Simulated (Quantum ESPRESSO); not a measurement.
# ThGe (P1) in Quantum ESPRESSO: convergence with k mesh

Aim: find how far k mesh must go before the results for ThGe settle, at PBE. This setting moves, with any that are tied to it; all else stays.

Program: Quantum ESPRESSO 7.5. These are calculated values, not measurements. Logs are shortened: lines on timing, memory, paths and dates and some standing lists are left out, and cuts for length are marked.

**1. The cell of the first run**

The typed cell holds 2 atoms: a = 4.275 Å, b = 4.275 Å, c = 4.275 Å, α = 60.00°, β = 60.00°, γ = 60.00°.

The cell isn't the ideal one: atoms moved at random, drawn with an rms of 0.15 Å.

**2. With k mesh 1 × 1 × 1**

Contents of pw.in:

```
&CONTROL
  calculation = 'scf'
  prefix = 'pwscf'
  outdir = './tmp'
  pseudo_dir = './pseudo'
  tprnfor = .true.
  tstress = .true.
  disk_io = 'nowf'
/
&SYSTEM
  ibrav = 0
  nat = 2
  ntyp = 2
  ecutwfc = 78
  nbnd = 26
  occupations = 'smearing'
  smearing = 'fd'
  degauss = 0.00367493
/
&ELECTRONS
  conv_thr = 4d-10
  electron_maxstep = 120
  mixing_beta = 0.5
/
ATOMIC_SPECIES
Th   232.0377 Th.upf
Ge    72.6300 Ge.upf
CELL_PARAMETERS angstrom
   0.0000000000    3.0230000000    3.0230000000
   3.0230000000    0.0000000000    3.0230000000
   3.0230000000    3.0230000000    0.0000000000
ATOMIC_POSITIONS crystal
Th     0.5221930000    0.4784280000    0.5094260000
Ge    -0.0119250000    0.0246680000   -0.0271460000
K_POINTS automatic
1 1 1 0 0 0
```

Potentials or basis: unnamed-code NC SR PBE actinides with PseudoDojo.

Run with:

```
$ OMP_NUM_THREADS=1 mpirun -n 2 pw.x -in pw.in > pw.out
```

Run time: 3.5 s. Hardware: 2 MPI ranks of Intel Xeon 6975P-C (Granite Rapids), shared host; peak memory 0.14 GiB.

What came out:

- Free energy: -7143.5299 eV
- Pressure: 15.9 GPa
- Largest force: 6.503 eV/Å

**3. With k mesh 2 × 2 × 2**

pw.in: that of step 2 with these lines changed.

```diff
@@ -35,2 +35,2 @@
 K_POINTS automatic
-1 1 1 0 0 0
+2 2 2 0 0 0
```

Potentials or basis: unnamed-code NC SR PBE actinides with PseudoDojo.

Run with:

```
$ OMP_NUM_THREADS=1 mpirun -n 2 pw.x -in pw.in > pw.out
```

Run time: 11 s. Hardware: 2 MPI ranks of Intel Xeon 6975P-C (Granite Rapids), shared host; peak memory 0.16 GiB.

Results:

```yaml
Free_energy: -7151.6099 eV
Pressure: 2.7 GPa
Largest_force: 0.319 eV/Å
Band_gap_on_the_k_mesh: none (metal or under the smearing width)
```

**4. With k mesh 3 × 3 × 3**

pw.in: that of step 3 with these lines changed.

```diff
@@ -35,2 +35,2 @@
 K_POINTS automatic
-2 2 2 0 0 0
+3 3 3 0 0 0
```

Run with:

```
$ OMP_NUM_THREADS=1 mpirun -n 2 pw.x -nk 2 -in pw.in > pw.out
```

Run time: 16 s. Hardware: 2 MPI ranks of Intel Xeon 6975P-C (Granite Rapids), shared host; peak memory 0.18 GiB.

What came out:

```yaml
Free_energy: -7152.1372 eV
Pressure: 3.2 GPa
Largest_force: 0.996 eV/Å
Band_gap_on_the_k_mesh: none (metal or under the smearing width)
```

**5. With k mesh 4 × 4 × 4**

pw.in: that of step 4 with these lines changed.

```diff
@@ -35,2 +35,2 @@
 K_POINTS automatic
-3 3 3 0 0 0
+4 4 4 0 0 0
```

Run with:

```
$ OMP_NUM_THREADS=1 mpirun -n 2 pw.x -nk 2 -in pw.in > pw.out
```

It took 42 s on 2 MPI ranks of Intel Xeon 6975P-C (Granite Rapids), shared host; peak memory 0.22 GiB.

It converged, with:

```
Free energy            : -7152.2089 eV
Pressure               : 2.9 GPa
Largest force          : 1.130 eV/Å
Band gap on the k mesh : none (metal or under the smearing width)
```

**6. With k mesh 5 × 5 × 5**

pw.in: that of step 5 with these lines changed.

```diff
@@ -35,2 +35,2 @@
 K_POINTS automatic
-4 4 4 0 0 0
+5 5 5 0 0 0
```

Potentials or basis: unnamed-code NC SR PBE actinides with PseudoDojo.

Run with:

```
$ OMP_NUM_THREADS=1 mpirun -n 2 pw.x -nk 2 -in pw.in > pw.out
```

It took 69 s on 2 MPI ranks of Intel Xeon 6975P-C (Granite Rapids), shared host; peak memory 0.26 GiB.

It converged, with:

```yaml
Free_energy: -7152.2091 eV
Pressure: 3.1 GPa
Largest_force: 1.175 eV/Å
Band_gap_on_the_k_mesh: none (metal or under the smearing width)
```

**7. With k mesh 6 × 6 × 6**

pw.in: that of step 6 with these lines changed.

```diff
@@ -35,2 +35,2 @@
 K_POINTS automatic
-5 5 5 0 0 0
+6 6 6 0 0 0
```

Potentials or basis: unnamed-code NC SR PBE actinides with PseudoDojo.

Run with:

```
$ OMP_NUM_THREADS=1 mpirun -n 2 pw.x -nk 2 -in pw.in > pw.out
```

pw.out:

```text
[... set-up lines left out ...]
     Self-consistent Calculation

     iteration #  1     ecut=    78.00 Ry     beta= 0.50
     Davidson diagonalization with overlap
     ethr =  1.00E-02,  avg # of iterations =  2.0

     Threshold (ethr) on eigenvalues was too large:
     Diagonalizing with lowered threshold

     Davidson diagonalization with overlap
     ethr =  2.50E-04,  avg # of iterations =  2.2

     total energy              =    -525.65820182 Ry
     estimated scf accuracy    <       0.09040406 Ry

     iteration #  2     ecut=    78.00 Ry     beta= 0.50
     Davidson diagonalization with overlap
     ethr =  2.51E-04,  avg # of iterations =  2.7

     total energy              =    -525.67771342 Ry
     estimated scf accuracy    <       0.00617977 Ry

     iteration #  3     ecut=    78.00 Ry     beta= 0.50
     Davidson diagonalization with overlap
     ethr =  1.72E-05,  avg # of iterations =  2.5

     total energy              =    -525.67887614 Ry
     estimated scf accuracy    <       0.00082996 Ry

     iteration #  4     ecut=    78.00 Ry     beta= 0.50
     Davidson diagonalization with overlap
     ethr =  2.31E-06,  avg # of iterations =  5.9

     total energy              =    -525.67897497 Ry
     estimated scf accuracy    <       0.00010918 Ry

     iteration #  5     ecut=    78.00 Ry     beta= 0.50
     Davidson diagonalization with overlap
     ethr =  3.03E-07,  avg # of iterations =  3.4

     total energy              =    -525.67899986 Ry
     estimated scf accuracy    <       0.00001763 Ry

     iteration #  6     ecut=    78.00 Ry     beta= 0.50
     Davidson diagonalization with overlap
     ethr =  4.90E-08,  avg # of iterations =  2.4

     total energy              =    -525.67900101 Ry
     estimated scf accuracy    <       0.00000201 Ry

     iteration #  7     ecut=    78.00 Ry     beta= 0.50
     Davidson diagonalization with overlap
     ethr =  5.58E-09,  avg # of iterations =  4.3

     total energy              =    -525.67900177 Ry
     estimated scf accuracy    <       0.00000014 Ry

     iteration #  8     ecut=    78.00 Ry     beta= 0.50
     Davidson diagonalization with overlap
     ethr =  3.96E-10,  avg # of iterations =  3.3

     total energy              =    -525.67900181 Ry
     estimated scf accuracy    <          7.0E-09 Ry

     iteration #  9     ecut=    78.00 Ry     beta= 0.50
     Davidson diagonalization with overlap
     ethr =  1.95E-11,  avg # of iterations =  3.4

     total energy              =    -525.67900181 Ry
     estimated scf accuracy    <          6.9E-10 Ry

     iteration # 10     ecut=    78.00 Ry     beta= 0.50
     Davidson diagonalization with overlap
     ethr =  1.92E-12,  avg # of iterations =  4.4

     End of self-consistent calculation

     Number of k-points >= 100: set verbosity='high' to print the bands.

     the Fermi energy is    14.4951 ev

!    total energy              =    -525.67900181 Ry
     estimated scf accuracy    <          1.7E-10 Ry
     smearing contrib. (-TS)   =      -0.00031952 Ry
     internal energy E=F+TS    =    -525.67868229 Ry

     The total energy is F=E-TS. E is the sum of the following terms:
     one-electron contribution =    -240.91522982 Ry
     hartree contribution      =     125.92445692 Ry
     xc contribution           =     -79.65574981 Ry
     ewald contribution        =    -331.03215958 Ry

     convergence has been achieved in  10 iterations

     Forces acting on atoms (cartesian axes, Ry/au):

     atom    1 type  1   force =     0.00518871   -0.04639104    0.00652803
     atom    2 type  2   force =    -0.00518871    0.04639104   -0.00652803

     Total force =     0.066658     Total SCF correction =     0.000009

     Computing stress (Cartesian axis) and pressure

          total   stress  (Ry/bohr**3)                   (kbar)     P=       30.15
   0.00009472   0.00001670  -0.00000296           13.93        2.46       -0.44
   0.00001670   0.00042158   0.00002092            2.46       62.02        3.08
  -0.00000296   0.00002092   0.00009849           -0.44        3.08       14.49

=------------------------------------------------------------------------------=
   JOB DONE.
=------------------------------------------------------------------------------=
```

It took 1.8 min on 2 MPI ranks of Intel Xeon 6975P-C (Granite Rapids), shared host; peak memory 0.34 GiB.

What came out:

```
Free energy            : -7152.2272 eV
Pressure               : 3.0 GPa
Largest force          : 1.212 eV/Å
Band gap on the k mesh : none (metal or under the smearing width)
```

**8. The series at a glance**

```tsv
k mesh	energy less the tightest run, at zero smearing (meV/atom)	pressure (GPa)	largest force (eV/Å)	SCF cycles	CPU time (s)
1 × 1 × 1	4355.81	15.87	6.503	18	6.7
2 × 2 × 2	317.19	2.73	0.319	10	21
3 × 3 × 3	48.89	3.21	0.996	10	31
4 × 4 × 4	9.71	2.87	1.130	10	84
5 × 5 × 5	9.64	3.13	1.175	10	140
6 × 6 × 6	0.00	3.01	1.212	10	210
```

Not settled before the last step: the energy (to 1 meV/atom), the pressure (to 0.1 GPa), the largest force (to 0.005 eV/Å). Meshes of other sizes hit other points, so gaps and Fermi surfaces needn't settle smoothly. The tightest run that finished is the yardstick and may itself not be fully converged.

Caveats: spin-orbit coupling is left out, which moves the levels of the heavy elements.
